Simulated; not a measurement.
**HfRu: elastic constants**

This session takes HfRu and sets out to find the equilibrium cell, relax to small forces and stress and get the elastic tensor.

Program: an electronic-structure code. Level of theory: DFT PBEsol, scalar-relativistic, plane waves, PAW. These are calculated values, not measurements.

### Step 1. Starting point

It takes space group Pm-3m (No. 221, cubic). The conventional cell has a = 3.233 Å, b = 3.233 Å, c = 3.233 Å, α = 90.00°, β = 90.00°, γ = 90.00°. Around Hf (site symmetry m-3m) lie 8 Ru at 2.80 Å. Ru (site symmetry m-3m) has 8 Hf at 2.80 Å as nearest neighbours.

As a file:

```
Hf Ru
1.0
     3.23300    0.00000    0.00000
     0.00000    3.23300    0.00000
     0.00000    0.00000    3.23300
Hf Ru
1 1
Direct
  0.00000 0.00000 0.00000
  0.50000 0.50000 0.50000
```

The structure comes from the Crystallography Open Database.

### Step 2. Quick check of gap, pressure and forces

File input.yaml:

```yaml
crystal:
  lattice:
    - [3.233, 0.0, 0.0]
    - [0.0, 3.233, 0.0]
    - [0.0, 0.0, 3.233]
  atoms:
    - { symbol: Hf, position: [0.0, 0.0, 0.0] }
    - { symbol: Ru, position: [0.5, 0.5, 0.5] }
basis:
  ecutwfc: 420
kpoints:
  mp_grid: { grid: [6, 6, 6] }
hamiltonian:
  xc: pbesol
scf:
  occupations: { method: gaussian, width: 0.1 }
output:
  forces: true
  stress: true
  eigenvalues: true
```

The run is started by

```
$ dft run input.yaml --threads 1 --pin off --max-ram 2560MiB --backend cpu --events-out ev --progress --plain --runs-dir out
```

Output, shortened:

```text
[...]
SCF converged after 7 iterations
Free energy (F): -21415.985298 eV
[...]
E sigma→0 (E₀):  -21415.982609 eV
Entropy (-TS):   -0.005377 eV (-2.689 meV/atom)
Fermi energy:    22.673487 eV
[...]
--- Forces (eV/Å), atoms counted from 1 ---
  atom   1  Hf    -0.00000000     0.00000000     0.00000000
  atom   2  Ru     0.00000000     0.00000000     0.00000000
[...]
--- Stress (GPa, compression-positive) ---
       -4.125785      -0.000000       0.000000
        0.000000      -4.125785       0.000000
        0.000000       0.000000      -4.125785
  P = ⅓ Tr σ = -4.1258 GPa (-41.258 kbar)
--- Band table (eV; the first three rows and the last of 20) ---
  k-point 0: bands = ["-49.9344", "-39.2731", "-19.9432", "-19.9432", "-19.9432", "-7.8064", "-7.8064", "-7.8064", "10.7922", "10.7922", "10.7922", "10.8039", "10.8039", "10.8039", "10.8164", "14.7162", "17.6671", "17.6671", "20.9782", "20.9782", "20.9782", "24.6948", "24.6948", [...]
[...]
```

Run time: 1.9 s. Hardware: 1 thread of AMD EPYC 7R43 (Zen 3), shared host; peak memory 0.36 GiB.

Read-out: pressure -4.1 GPa, largest force 0.00 eV/Å, gap on this mesh none (metal). The gap decides the next run's mesh: 14×14×14 points.

### Step 3. The relaxation

Changes to input.yaml since step 2:

```diff
@@ -11,3 +11,3 @@
 kpoints:
-  mp_grid: { grid: [6, 6, 6] }
+  mp_grid: { grid: [14, 14, 14] }
 hamiltonian:
@@ -20 +20,10 @@
   eigenvalues: true
+  write_density: true
+  write_potential: true
+  elf: true
+  volumetric_format: npy
+relax:
+  adjacent_minimum: "off"
+  f_tol: 0.005
+  max_steps: 80
+  cell: { stress_tol: 0.05 }
```

The run is started by

```
$ dft run input.yaml --threads 1 --pin off --max-ram 2560MiB --backend cpu --events-out ev --progress --plain --runs-dir out
```

Output:

```text
Warning: RAYON_NUM_THREADS=1 ignored (pool sized by the plan → 1); use --threads N
Engine: dft, x86_64-unknown-linux-gnu
Pseudopotentials: kind: paw
Pseudopotential: Hf, paw, valence charge 26, recommended cutoff 420 eV (normal), Hf.paw
Pseudopotential: Ru, paw, valence charge 16, recommended cutoff 420 eV (normal), Ru.paw
Functional definition: PBEsol
  exchange = pbesol_x
  correlation = pbesol_c
Crystal: 2 atoms, lattice volume = 33.792 Å³
Basis set: ecut = 420 eV, 691 PW (Γ), exchange–correlation on 48×48×48 points (8 copies of the dense FFT grid, shifted against one another)
Bands: 26, of which v1, the nominal top of the filled ones, is band 21 counted from 1 (20 counted from 0)
Symmetry: 48 space group operations
Space group: Pm-3m (ITA 221), of the structure as read, at distance tolerance 3.2e-5 Å
k-points: 120 of 2744
Non-local potential: Hf, projectors of the file, l = 0: 3, l = 1: 2, l = 2: 2, l = 3: 3
Non-local potential: Ru, projectors of the file, l = 0: 3, l = 1: 2, l = 2: 2, l = 3: 1
PAW form: soft (Blöchl's): semilocal exchange-correlation on the pseudo side does not see the compensation charge
PAW frozen core: Hf, regenerated for the run's functional, and the local potential with it (the file was generated under x = pbe(κ = 0.804, μ = 0.2195149727645171), c = pbe(β = 0.06672455060314922))
PAW frozen core: Ru, regenerated for the run's functional, and the local potential with it (the file was generated under x = pbe(κ = 0.804, μ = 0.2195149727645171), c = pbe(β = 0.06672455060314922))
PAW one-centre angular grid: Hf, 590 points (default); XC on 64 Gauss nodes
PAW one-centre angular grid: Ru, 590 points (default); XC on 64 Gauss nodes
Initial density: superposition of atomic densities (neutral atoms: chi_scale 0, normalization atom), corrected by the library's trained network
Initial wavefunctions: pseudopotential atomic-orbital guess
Functional: x = pbesol(κ = 0.804, μ = 0.12345679012345678), c = pbesol(β = 0.046)
SCF iter   1: F=—  HF=-21416.057666 eV  |F-HF|=—  |Δ(HF+E_count)|=         —  Δρ=1.62e-2  dr2=1.56e-1  ethr=1.77e-3  ⟨swp⟩=5.2  Hψ=12467  notcnv=0
preconditioner: auto → Kerker (q_TF=auto, 2.829 Å⁻¹)  [metal: Δε(μ)=0.057 eV  Ē_g=14.914 eV  σ=0.100 eV  W_gap=0.31  n_scr=18 (ndim 8)  ℏωp=36.1 eV  f_vac=0.000  D(μ)=0.47/eV (n_scr^D=0)]
SCF iter   2: F=—  HF=-21416.043406 eV  |F-HF|=—  |Δ(HF+E_count)|=   1.43e-2  Δρ=7.82e-3  dr2=4.10e-2  ethr=3.72e-4  ⟨swp⟩=1.0  Hψ=4082  notcnv=0
SCF iter   3: F=—  HF=-21416.038391 eV  |F-HF|=—  |Δ(HF+E_count)|=   5.02e-3  Δρ=1.38e-3  dr2=7.29e-4  ethr=9.77e-5  ⟨swp⟩=1.9  Hψ=3199  notcnv=0  defer=4
SCF iter   4: F=—  HF=-21416.038368 eV  |F-HF|=—  |Δ(HF+E_count)|=   2.29e-5  Δρ=5.68e-4  dr2=1.79e-4  ethr=1.73e-6  ⟨swp⟩=2.3  Hψ=5501  notcnv=0  defer=4
SCF iter   5: F=—  HF=-21416.038141 eV  |F-HF|=—  |Δ(HF+E_count)|=   2.26e-4  Δρ=2.42e-4  dr2=1.29e-5  ethr=4.25e-7  ⟨swp⟩=2.0  Hψ=5394  notcnv=0  defer=4
SCF iter   6: F=—  HF=-21416.038126 eV  |F-HF|=—  |Δ(HF+E_count)|=   1.57e-5  Δρ=5.85e-5  dr2=4.62e-7  ethr=3.08e-8  ⟨swp⟩=2.0  Hψ=5455  notcnv=0  defer=6
SCF iter   7: F=—  HF=-21416.038126 eV  |F-HF|=—  |Δ(HF+E_count)|=   1.16e-7  Δρ=2.33e-5  dr2=1.70e-7  ethr=2.38e-10  ⟨swp⟩=10.8  Hψ=22704  notcnv=0
SCF iter   8: F=-21416.038126 eV  HF=-21416.038126 eV  |F-HF|=4.42e-9  |Δ(HF+E_count)|=   2.68e-9  Δρ=4.18e-6  dr2=3.27e-9  ethr=2.38e-10  ⟨swp⟩=7.0  Hψ=17924  notcnv=0
SCF 1 converged in 8 iterations: F = -21416.038126 eV  dr2 = 3.27e-9
relax step   1: F+E_penalty+E_count = -21416.03812555 eV  Δ(F+E_penalty+E_count) = +0.000e0 eV  max|allowed force component| = 2.367e-29 eV/Å  Δτ_max = 0.0000 Å  P = -4.557 GPa  Ω = 33.792 Å³  (8 SCF iters, dr2 threshold 1.00e-7 eV, accepted)
Crystal: 2 atoms, lattice volume = 31.321 Å³
Basis set: ecut = 420 eV, 619 PW (Γ), exchange–correlation on 48×48×48 points (8 copies of the dense FFT grid, shifted against one another)
Initial density: handed on by an earlier stage of this run
Initial wavefunctions: those handed on with the density
iter 1 solved again at ethr=7.28e-4 eV; its pass at ethr=3.10e-3 eV (dr2=3.06e-1 eV) is discarded
SCF iter   1: F=—  HF=-21416.028238 eV  |F-HF|=—  |Δ(HF+E_count)|=         —  Δρ=2.30e-2  dr2=3.05e-1  ethr=7.28e-4  ⟨swp⟩=1.0  Hψ=14910  notcnv=0
preconditioner: auto → Kerker (q_TF=auto, 2.865 Å⁻¹)  [metal: Δε(μ)=0.040 eV  Ē_g=15.168 eV  σ=0.100 eV  W_gap=0.22  n_scr=18 (ndim 8)  ℏωp=37.5 eV  f_vac=0.000  D(μ)=0.38/eV (n_scr^D=0)]
SCF iter   2: F=—  HF=-21415.999091 eV  |F-HF|=—  |Δ(HF+E_count)|=   2.91e-2  Δρ=1.21e-2  dr2=9.23e-2  ethr=7.27e-4  ⟨swp⟩=1.9  Hψ=3299  notcnv=0
SCF iter   3: F=—  HF=-21415.986103 eV  |F-HF|=—  |Δ(HF+E_count)|=   1.30e-2  Δρ=2.16e-3  dr2=1.94e-3  ethr=2.20e-4  ⟨swp⟩=1.3  Hψ=3210  notcnv=0
SCF iter   4: F=—  HF=-21415.986058 eV  |F-HF|=—  |Δ(HF+E_count)|=   4.52e-5  Δρ=1.21e-3  dr2=2.12e-4  ethr=4.63e-6  ⟨swp⟩=2.0  Hψ=5588  notcnv=0
SCF iter   5: F=—  HF=-21415.985486 eV  |F-HF|=—  |Δ(HF+E_count)|=   5.73e-4  Δρ=4.09e-4  dr2=3.54e-5  ethr=5.05e-7  ⟨swp⟩=3.3  Hψ=5945  notcnv=0
SCF iter   6: F=—  HF=-21415.985475 eV  |F-HF|=—  |Δ(HF+E_count)|=   1.09e-5  Δρ=1.05e-4  dr2=1.03e-6  ethr=8.42e-8  ⟨swp⟩=2.1  Hψ=5385  notcnv=0
SCF iter   7: F=-21415.985474 eV  HF=-21415.985474 eV  |F-HF|=3.47e-8  |Δ(HF+E_count)|=   5.96e-7  Δρ=3.26e-5  dr2=1.71e-7  ethr=4.76e-10  ⟨swp⟩=10.3  Hψ=27157  notcnv=0
SCF 2 converged in 7 iterations: F = -21415.985474 eV  dr2 = 1.71e-7
relax step   2: F+E_penalty+E_count = -21415.98547420 eV  Δ(F+E_penalty+E_count) = +5.265e-2 eV  max|allowed force component| = 9.861e-31 eV/Å  Δτ_max = 0.0000 Å  P = +12.627 GPa  Ω = 31.321 Å³  energy of the carried Pulay correction = +9.628e-4 eV  (7 SCF iters, dr2 threshold 2.00e-7 eV, rejected (line search))
Crystal: 2 atoms, lattice volume = 33.100 Å³
iter 1 solved again at ethr=5.00e-4 eV; its pass at ethr=3.10e-3 eV (dr2=2.10e-1 eV) is discarded
SCF iter   1: F=—  HF=-21416.076117 eV  |F-HF|=—  |Δ(HF+E_count)|=         —  Δρ=1.84e-2  dr2=2.10e-1  ethr=5.00e-4  ⟨swp⟩=1.0  Hψ=14888  notcnv=0
preconditioner: auto → Kerker (q_TF=auto, 2.839 Å⁻¹)  [metal: Δε(μ)=0.080 eV  Ē_g=14.881 eV  σ=0.100 eV  W_gap=0.43  n_scr=18 (ndim 8)  ℏωp=36.5 eV  f_vac=0.000  D(μ)=0.47/eV (n_scr^D=0)]
SCF iter   2: F=—  HF=-21416.057389 eV  |F-HF|=—  |Δ(HF+E_count)|=   1.87e-2  Δρ=9.26e-3  dr2=5.87e-2  ethr=4.99e-4  ⟨swp⟩=1.0  Hψ=3120  notcnv=0
SCF iter   3: F=—  HF=-21416.049686 eV  |F-HF|=—  |Δ(HF+E_count)|=   7.70e-3  Δρ=1.68e-3  dr2=1.53e-3  ethr=1.40e-4  ⟨swp⟩=1.1  Hψ=3148  notcnv=0
SCF iter   4: F=—  HF=-21416.049650 eV  |F-HF|=—  |Δ(HF+E_count)|=   3.66e-5  Δρ=9.55e-4  dr2=1.36e-4  ethr=3.63e-6  ⟨swp⟩=2.0  Hψ=5495  notcnv=0
SCF iter   5: F=—  HF=-21416.049270 eV  |F-HF|=—  |Δ(HF+E_count)|=   3.80e-4  Δρ=3.15e-4  dr2=1.77e-5  ethr=3.23e-7  ⟨swp⟩=3.1  Hψ=5834  notcnv=0
SCF iter   6: F=—  HF=-21416.049254 eV  |F-HF|=—  |Δ(HF+E_count)|=   1.52e-5  Δρ=5.49e-5  dr2=6.43e-7  ethr=4.23e-8  ⟨swp⟩=2.0  Hψ=5500  notcnv=0
SCF iter   7: F=—  HF=-21416.049253 eV  |F-HF|=—  |Δ(HF+E_count)|=   1.91e-6  Δρ=1.81e-5  dr2=7.65e-8  ethr=1.53e-9  ⟨swp⟩=3.0  Hψ=6011  notcnv=0
SCF iter   8: F=—  HF=-21416.049253 eV  |F-HF|=—  |Δ(HF+E_count)|=   2.15e-8  Δρ=3.68e-6  dr2=4.10e-9  ethr=1.82e-10  ⟨swp⟩=2.0  Hψ=5005  notcnv=0
SCF iter   9: F=—  HF=-21416.049253 eV  |F-HF|=—  |Δ(HF+E_count)|=   2.07e-9  Δρ=9.66e-7  dr2=4.40e-10  ethr=9.76e-12  ⟨swp⟩=2.2  Hψ=4962  notcnv=0
SCF iter  10: F=-21416.049253 eV  HF=-21416.049253 eV  |F-HF|=1.46e-11  |Δ(HF+E_count)|=  2.18e-11  Δρ=2.14e-7  dr2=1.56e-11  ethr=1.00e-12  ⟨swp⟩=4.3  Hψ=15941  notcnv=0
SCF 3 converged in 10 iterations: F = -21416.049253 eV  dr2 = 1.56e-11
relax step   3: F+E_penalty+E_count = -21416.04925258 eV  Δ(F+E_penalty+E_count) = -1.113e-2 eV  max|allowed force component| = 8.973e-30 eV/Å  Δτ_max = 0.0000 Å  P = -0.395 GPa  Ω = 33.100 Å³  energy of the carried Pulay correction = +2.626e-4 eV  (10 SCF iters, accepted)
Crystal: 2 atoms, lattice volume = 33.035 Å³
iter 1 solved again at ethr=6.00e-7 eV; its pass at ethr=3.10e-3 eV (dr2=2.52e-4 eV) is discarded
SCF iter   1: F=—  HF=-21416.049407 eV  |F-HF|=—  |Δ(HF+E_count)|=         —  Δρ=6.43e-4  dr2=2.56e-4  ethr=6.00e-7  ⟨swp⟩=2.0  Hψ=13449  notcnv=0
preconditioner: auto → Kerker (q_TF=auto, 2.840 Å⁻¹)  [metal: Δε(μ)=0.011 eV  Ē_g=14.942 eV  σ=0.100 eV  W_gap=0.06  n_scr=18 (ndim 8)  ℏωp=36.5 eV  f_vac=0.000  D(μ)=0.58/eV (n_scr^D=0)]
SCF iter   2: F=—  HF=-21416.049386 eV  |F-HF|=—  |Δ(HF+E_count)|=   2.05e-5  Δρ=3.39e-4  dr2=7.75e-5  ethr=6.00e-7  ⟨swp⟩=1.0  Hψ=3120  notcnv=0
SCF iter   3: F=—  HF=-21416.049354 eV  |F-HF|=—  |Δ(HF+E_count)|=   3.21e-5  Δρ=6.09e-5  dr2=1.48e-6  ethr=1.85e-7  ⟨swp⟩=1.7  Hψ=3262  notcnv=0
SCF iter   4: F=—  HF=-21416.049354 eV  |F-HF|=—  |Δ(HF+E_count)|=   1.24e-7  Δρ=3.07e-5  dr2=1.41e-7  ethr=3.52e-9  ⟨swp⟩=2.0  Hψ=5528  notcnv=0
iter 5 did not close the SCF: its close was put off for the readings that it lacked (scf_convergence_deferred on its scf_iter line)
SCF iter   5: F=-21416.049354 eV  HF=-21416.049354 eV  |F-HF|=2.68e-8  |Δ(HF+E_count)|=   3.89e-7  Δρ=1.15e-5  dr2=3.44e-8  ethr=3.35e-10  ⟨swp⟩=3.1  Hψ=6166  notcnv=0
SCF iter   6: F=-21416.049354 eV  HF=-21416.049354 eV  |F-HF|=4.06e-9  |Δ(HF+E_count)|=   1.71e-9  Δρ=3.87e-6  dr2=4.68e-9  ethr=8.19e-11  ⟨swp⟩=6.0  Hψ=19799  notcnv=0
SCF 4 converged in 6 iterations: F = -21416.049354 eV  dr2 = 4.68e-9
relax step   4: F+E_penalty+E_count = -21416.04935374 eV  Δ(F+E_penalty+E_count) = -1.012e-4 eV  max|allowed force component| = 2.603e-29 eV/Å  Δτ_max = 0.0000 Å  P = +0.014 GPa  Ω = 33.035 Å³  energy of the carried Pulay correction = +2.873e-4 eV  (6 SCF iters, dr2 threshold 2.00e-7 eV, accepted)
Initial wavefunctions: pseudopotential atomic-orbital guess (no wavefunctions were taken with the density)
iter 1 solved again at ethr=4.17e-9 eV; its pass at ethr=3.10e-3 eV (dr2=1.75e-6 eV) is discarded
SCF iter   1: F=—  HF=-21416.049083 eV  |F-HF|=—  |Δ(HF+E_count)|=         —  Δρ=4.22e-5  dr2=1.04e-7  ethr=4.17e-9  ⟨swp⟩=3.8  Hψ=22230  notcnv=0
preconditioner: auto → Kerker (q_TF=auto, 2.840 Å⁻¹)  [metal: Δε(μ)=0.015 eV  Ē_g=14.940 eV  σ=0.100 eV  W_gap=0.09  n_scr=18 (ndim 8)  ℏωp=36.5 eV  f_vac=0.000  D(μ)=0.58/eV (n_scr^D=0)]
SCF iter   2: F=—  HF=-21416.049061 eV  |F-HF|=—  |Δ(HF+E_count)|=   2.18e-5  Δρ=2.64e-5  dr2=8.42e-8  ethr=2.47e-10  ⟨swp⟩=3.0  Hψ=6187  notcnv=0
SCF iter   3: F=—  HF=-21416.049061 eV  |F-HF|=—  |Δ(HF+E_count)|=   1.48e-8  Δρ=1.53e-5  dr2=2.08e-8  ethr=2.01e-10  ⟨swp⟩=2.1  Hψ=4515  notcnv=0
SCF iter   4: F=—  HF=-21416.049061 eV  |F-HF|=—  |Δ(HF+E_count)|=  2.26e-10  Δρ=2.41e-6  dr2=6.35e-10  ethr=4.96e-11  ⟨swp⟩=2.1  Hψ=5428  notcnv=0
SCF iter   5: F=—  HF=-21416.049061 eV  |F-HF|=—  |Δ(HF+E_count)|=  1.20e-10  Δρ=4.39e-7  dr2=1.72e-11  ethr=1.51e-12  ⟨swp⟩=2.0  Hψ=5415  notcnv=0
SCF iter   6: F=-21416.049061 eV  HF=-21416.049061 eV  |F-HF|=3.64e-12  |Δ(HF+E_count)|=  7.28e-12  Δρ=8.24e-8  dr2=2.76e-12  ethr=1.00e-12  ⟨swp⟩=6.0  Hψ=14956  notcnv=0
SCF 5 converged in 6 iterations: F = -21416.049061 eV  dr2 = 2.76e-12
relax step   5: F+E_penalty+E_count = -21416.04906116 eV  Δ(F+E_penalty+E_count) = +2.926e-4 eV  max|allowed force component| = 2.630e-29 eV/Å  Δτ_max = 0.0000 Å  P = +0.019 GPa  Ω = 33.035 Å³  stress off target by 1.86e-2 GPa  SCF on the basis re-selected at this cell (its energy is not comparable with the rows above)  (6 SCF iters)
basis re-selected at this cell: Δ(F+E_penalty+E_count) = +2.926e-4 eV, ΔP = +0.004 GPa vs the last step (what re-selecting the basis moved, of the pressure what is left beyond the Pulay correction that the steps carried, after the strain that the cell walked since its last selection, with what the two solves' SCF thresholds leave and, on support functions, any second-order correction that the steps lacked; it is no measure of the basis error at this ecutwfc). This SCF's stress stands 1.86e-2 GPa from its target on what of the cell is left free (relax.cell.stress_tol is 5.00e-2 GPa) and its largest allowed force component is 2.63e-29 eV/Å (relax.f_tol is 5.00e-3 eV/Å): within both
SCF converged after 6 iterations
Free energy (F): -21416.049061 eV
Harris-Foulkes:  -21416.049061 eV  (|F-HF|=3.64e-12)
Internal energy: -21416.046155 eV  (E = F + TS)
E sigma→0 (E₀):  -21416.047608 eV
Entropy (-TS):   -0.002906 eV (-1.453 meV/atom)
Fermi energy:    23.235821 eV
--- Per-component energies (eV) ---
  E_band       = 65.579803
  E_kinetic    = 942.661982
  E_local      = -6008.572672  (includes V_loc(G=0)·N_el)
  E_nonlocal   = -892.137159
  E_hartree    = 2668.764194
  E_xc         = -488.973212
  E_vxc        = -506.894919  (∫ρ·V_xc dr)
  E_paw        = -10208.596782  (= ΣΔE_a)
  E_vpaw       = 1192.994420  (= ΣTr[D̂ρ^β])
  E_aug_tail   = -0.000190  (compensation charges beyond the density's cutoff)
  E_ewald      = -7430.696705
  E_core_change = 1.504388  (= ΣΔE_core)
  E_smearing   = -0.002906  (= −TS)
  E_closure    = -0.000000  (closes the sum)
  Σ components = -21416.049061   (vs F -21416.049061, Δ=0.00e0)
--- Forces (eV/Å), atoms counted from 1 ---
  atom   1  Hf     0.00000000    -0.00000000    -0.00000000
  atom   2  Ru    -0.00000000    -0.00000000     0.00000000
  max |Σ_I F_I| component: 4.89e-29 eV/Å
--- Stress (GPa, compression-positive) ---
        0.018572      -0.000000      -0.000000
       -0.000000       0.018572       0.000000
       -0.000000       0.000000       0.018572
  P = ⅓ Tr σ = 0.0186 GPa (0.186 kbar)
--- Band table (eV; the first three rows and the last of 120) ---
  k-point 0: bands = ["-49.3679", "-38.6333", "-19.3802", "-19.3802", "-19.3802", "-7.1680", "-7.1680", "-7.1680", "11.4367", "11.4367", "11.4367", "11.4501", "11.4501", "11.4501", "11.4622", "15.2098", "18.0971", "18.0971", "21.5199", "21.5199", "21.5199", "25.3232", "25.3232", "29.0114", "29.0114", "29.0114"]
  k-point 1: bands = ["-49.3676", "-38.6326", "-19.3845", "-19.3795", "-19.3795", "-7.1904", "-7.1676", "-7.1676", "11.4353", "11.4374", "11.4374", "11.4477", "11.4504", "11.4504", "11.4613", "15.3251", "18.1520", "18.1834", "21.5073", "21.5073", "21.5519", "25.1902", "25.3677", "28.4977", "28.4977", "28.9351"]
  k-point 2: bands = ["-49.3666", "-38.6305", "-19.3964", "-19.3776", "-19.3776", "-7.2525", "-7.1663", "-7.1663", "11.4313", "11.4387", "11.4387", "11.4411", "11.4518", "11.4518", "11.4588", "15.6619", "18.3147", "18.4268", "21.4752", "21.4752", "21.6442", "24.8165", "25.4776", "27.5531", "27.5531", "28.7211"]
  k-point 119: bands = ["-49.3492", "-38.5816", "-19.4530", "-19.4530", "-19.4530", "-7.5155", "-7.5155", "-7.5155", "11.4315", "11.4315", "11.4315", "11.4342", "11.4664", "11.4664", "11.4664", "20.1819", "20.1819", "20.1819", "21.3138", "21.3138", "21.3138", "23.2943", "23.2943", "29.6250", "29.6250", "30.2645"]
--- Relaxed structure (4 steps of the walk, 3 accepted, 1 SCFs on fresh bases) ---
  F+E_penalty+E_count = -21416.04906116 eV   max|allowed force component| = 2.630e-29 eV/Å   (the final SCF, on the basis selected at the relaxed cell)
  cell:  # Å, volume = 33.0354 Å³
    - [3.2086804476364827, -8.9876730738071e-34, 1.2839532962581572e-34]
    - [-1.0271626370065257e-33, 3.2086804476364827, -3.209883240645393e-35]
    - [-9.62964972193618e-35, -3.209883240645393e-35, 3.2086804476364827]
  atoms:
    - { symbol: Hf, position: [-1.693109225570311e-47, -3.3862184511406225e-48, -5.643697418567704e-49] }
    - { symbol: Ru, position: [0.49999999999999994, 0.49999999999999994, 0.49999999999999994] }
```

Run time: 44 s. Hardware: 1 thread of AMD EPYC 7R43 (Zen 3), shared host; peak memory 0.46 GiB.

Relaxation path:

| step | energy from step 1 (eV/cell) | largest force component (eV/Å) | pressure (GPa) | volume (Å³) |
| --- | --- | --- | --- | --- |
| 1 | 0.0000 | 0.0000 | -4.56 | 33.79 |
| 2 | 0.0527 | 0.0000 | 12.63 | 31.32 |
| 3 | -0.0111 | 0.0000 | -0.40 | 33.10 |
| 4 | -0.0112 | 0.0000 | 0.01 | 33.04 |
| 5 | -0.0109 | 0.0000 | 0.02 | 33.04 |

Step 1 is the start. Step 5 repeats the geometry before it on a plane-wave basis chosen anew for that cell, so its energy need not be comparable with the rows above. Step 2 was tried and not accepted.

|  | before | after | change |
| --- | --- | --- | --- |
| a (Å) | 3.233 | 3.209 | -0.8 % |
| b (Å) | 3.233 | 3.209 | -0.8 % |
| c (Å) | 3.233 | 3.209 | -0.8 % |
| volume (Å³/atom) | 16.90 | 16.52 | -2.2 % |
| shortest distance (Å) | 2.800 | 2.779 | -0.8 % |
| space group (0.01 Å) | Pm-3m | Pm-3m | same |

Forces and stress were held to the start's 48 operations: a distortion of lower symmetry was not tested.

Density in a lattice plane of the grid's cell (edges 3.21 and 3.21 Å, at 0.500 of the third edge), which holds Ru.

Ten even steps from '0' (0.19 e/Å³) to '9' (9.96 e/Å³):
```
000000000000000000000000
000000000000000000000000
000000000000000000000000
000000000000000000000000
000000000111111100000000
000000001223332210000000
000000012455655421000000
000000124578887542100000
000000124789998742100000
000000135799999753100000
000000124789998742100000
000000124578887542100000
000000012455655421000000
000000001223332210000000
000000000111111100000000
000000000000000000000000
000000000000000000000000
000000000000000000000000
000000000000000000000000
000000000000000000000000
```
Columns run along the first of these edges and rows up along the second, over one cell in 24 and 20 even steps from the bottom left corner. Atoms in the plane (fractional): Ru at (0.50, 0.50).

ELF in the same plane.

Ten even steps from '0' (0.18) to '9' (0.67):
```
011234455444344455443211
112334443221112234443321
233333322100000122333333
444433221111011112233444
554332223333333332223345
554322235777777753222345
553211368999999986311235
543101379998789997310134
542001379974347997310024
542001378863236887310024
542001379974347997310024
543101379998789997310134
553211368999999986311235
554322235777777753222345
554332223333333332223345
444433221111011112233444
233333322100000122333333
112334443221112234443321
011234455444344455443211
001234555555555555543210
```
Columns run along the first of these edges and rows up along the second, over one cell in 24 and 20 even steps from the bottom left corner. Atoms in the plane (fractional): Ru at (0.50, 0.50).

Both are smooth fields of the valence electrons: close to the nuclei they are not physical.


(Part 1 of 3 ends here.)
